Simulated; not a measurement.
**C₂H₃FOSi: Born-Oppenheimer dynamics**

Aim: follow C₂H₃FOSi for 20 steps with a Nosé-Hoover thermostat (500 K) and see how far bonds stretch and how energy moves between motion and potential.

Computed with an electronic-structure code, Gaussian basis. Level: BLYP/6-31G* with D3(BJ) dispersion.

### Step 1. The geometry

The structure was relaxed beforehand with PBE0-D4 in a triple-zeta def2 set.

SMILES `C#C[SiH](O)F`, 8 atoms, charge 0, spin multiplicity 1.

Atoms are counted from 1 here; the program's logs count them from 0.

Bond lengths: C1–C2 1.206 Å, C1–H6 1.066 Å, C2–Si3 1.820 Å, Si3–O4 1.625 Å, Si3–F5 1.591 Å, Si3–H7 1.469 Å, O4–H8 0.958 Å. Angles: C2–C1–H6 179.7°, C1–C2–Si3 178.5°, C2–Si3–O4 110.9°, C2–Si3–F5 106.7°, C2–Si3–H7 112.7°, O4–Si3–F5 110.9°, O4–Si3–H7 107.3°, F5–Si3–H7 108.2°, Si3–O4–H8 118.8°.

### Step 2. Dynamics

in.yaml

```yaml
crystal:
  periodic: [false, false, false]
  atoms:
    - {symbol: C, position_ang: [-0.509235, 1.777944, 1.067375]}
    - {symbol: C, position_ang: [-0.208189, 0.872853, 0.329728]}
    - {symbol: Si, position_ang: [0.201307, -0.506123, -0.784802]}
    - {symbol: O, position_ang: [0.007474, -1.934882, -0.036074]}
    - {symbol: F, position_ang: [1.714509, -0.299260, -1.231326]}
    - {symbol: H, position_ang: [-0.772398, 2.581711, 1.717028]}
    - {symbol: H, position_ang: [-0.635755, -0.527213, -1.991907]}
    - {symbol: H, position_ang: [0.294487, -2.022132, 0.874177]}
basis:
  gaussian: {orbitals: "6-31G*"}
hamiltonian: {xc: {name: BLYP}, dispersion: d3bj}
md: {timestep: 0.5 fs, n_steps: 20, ensemble: nvt_nose_hoover, temperature: 500, initial_velocities: maxwell_boltzmann, seed: 182}
```

On the command line:

```sh
$ dft run in.yaml --threads 2 --pin off --events-out ev --progress --plain --max-ram 4352MiB
```

Log, shortened:

```text
Functional definition: BLYP
  name "BLYP"
  cite "Becke, Phys. Rev. A 38, 3098 (1988) doi:10.1103/PhysRevA.38.3098"
  cite "Lee, Yang & Parr, Phys. Rev. B 37, 785 (1988) doi:10.1103/PhysRevB.37.785"
[...]
923 factors; their error is unknown
[...]
mean field -14763.16567421 eV, -542.5363316939 hartree, gradient 8.3e-5 eV, S^2 0.000000; 0 other end points of the search recorded, 0 dependent functions left out
[...]
reference -14763.16598788 eV, -542.5363432214 hartree; 23, 23 occupied and 62, 62 virtual orbitals, 923 factors
md step     0: t =     0.00 fs  T =   500.0 K  F+E_penalty+E_count = -14763.48973578 eV  E_kin = 0.387780 eV  conserved = -14763.10195578 eV  (26 SCF iters)
[...]
md step     5: t =     2.50 fs  T =   378.6 K  F+E_penalty+E_count = -14763.39354986 eV  E_kin = 0.293599 eV  conserved = -14763.09995596 eV  (30 SCF iters)
[...]
md step    10: t =     5.00 fs  T =   393.8 K  F+E_penalty+E_count = -14763.40674021 eV  E_kin = 0.305424 eV  conserved = -14763.10139811 eV  (31 SCF iters)
[...]
md step    15: t =     7.50 fs  T =   292.8 K  F+E_penalty+E_count = -14763.32629531 eV  E_kin = 0.227073 eV  conserved = -14763.09946078 eV  (31 SCF iters)
[...]
md step    19: t =     9.50 fs  T =   386.7 K  F+E_penalty+E_count = -14763.40147276 eV  E_kin = 0.299935 eV  conserved = -14763.10198054 eV  (30 SCF iters)
[...]
md step    20: t =    10.00 fs  T =   385.0 K  F+E_penalty+E_count = -14763.40007154 eV  E_kin = 0.298596 eV  conserved = -14763.10198802 eV  (27 SCF iters)
Total energy: -14763.40038416 eV, -542.5449571256 hartree
Atom 0 at    -0.488560     1.797467     1.104290 Å, force    -0.355943     0.068039    -0.619517 eV/Å
Atom 1 at    -0.245108     0.919924     0.279180 Å, force     0.267120    -0.003995     0.777536 eV/Å
Atom 2 at     0.227361    -0.502915    -0.742082 Å, force    -0.962541    -0.537185     0.010497 eV/Å
Atom 3 at    -0.008168    -2.005852    -0.060965 Å, force     0.095310     0.087554     0.569618 eV/Å
Atom 4 at     1.717258    -0.282831    -1.264193 Å, force     1.008133     0.095800    -0.081905 eV/Å
Atom 5 at    -0.901691     2.669822     1.573122 Å, force     0.152733     0.032522     0.328901 eV/Å
Atom 6 at    -0.653002    -0.555510    -1.894333 Å, force    -0.305504     0.042516    -0.602553 eV/Å
Atom 7 at     0.105138    -2.148044     0.907216 Å, force     0.100691     0.214749    -0.382577 eV/Å
Dipole moment:    -0.176608     0.168163     0.482287 e Å
```

Run time: 29 s. Hardware: 2 threads of Arm Neoverse V1, shared host.

### Step 3. The trajectory

Step by step, with energies from the first frame:

```csv
time (fs),T (K),potential (meV),conserved (meV),C1–H6 (Å)
0.0,500,0.0,0.00,1.066
0.5,509,-7.2,-0.09,1.083
1.0,492,6.2,0.31,1.099
1.5,457,34.3,0.95,1.112
2.0,415,67.6,1.57,1.122
2.5,379,96.2,2.00,1.128
3.0,357,113.4,2.16,1.130
3.5,352,116.6,2.02,1.126
4.0,363,108.2,1.63,1.119
4.5,380,94.1,1.09,1.109
5.0,394,83.0,0.56,1.095
5.5,394,82.8,0.28,1.081
6.0,375,97.3,0.47,1.066
6.5,343,123.2,1.14,1.053
7.0,310,149.6,1.99,1.043
7.5,293,163.4,2.50,1.037
8.0,301,157.1,2.29,1.036
8.5,330,133.8,1.47,1.040
9.0,364,106.0,0.54,1.048
9.5,387,88.3,-0.02,1.060
10.0,385,89.7,-0.03,1.073
```

Positions (Å) and forces (eV/Å) at 10.0 fs:

```xyz
8

C    -0.489    1.797    1.104   -0.356    0.068   -0.620
C    -0.245    0.920    0.279    0.267   -0.004    0.778
Si    0.227   -0.503   -0.742   -0.963   -0.537    0.010
O    -0.008   -2.006   -0.061    0.095    0.088    0.570
F     1.717   -0.283   -1.264    1.008    0.096   -0.082
H    -0.902    2.670    1.573    0.153    0.033    0.329
H    -0.653   -0.556   -1.894   -0.306    0.043   -0.603
H     0.105   -2.148    0.907    0.101    0.215   -0.383
```

### Step 4. What came out

```
                              quantity                          value
                                length             20 steps of 0.5 fs
     temperature, first and last frame                     500, 385 K
              temperature, second half  mean 352 K, from 293 to 394 K
                swing of the potential                        171 meV
largest change of the conserved energy                       2.50 meV
                        range of C1–H6               1.036 to 1.130 Å
```

What this shows: From 500 K at the start the temperature swings between 293 and 509 K: with 8 atoms it has no steady value yet; starting near a minimum, about half of the kinetic energy flows into the potential. The conserved energy moves by 2.50 meV, 1.5 % of the potential's swing, so the step is short enough for this stretch. C1–H6 swings most, by 0.09 Å; no bond breaks. A run of 10 fs gives no averages.
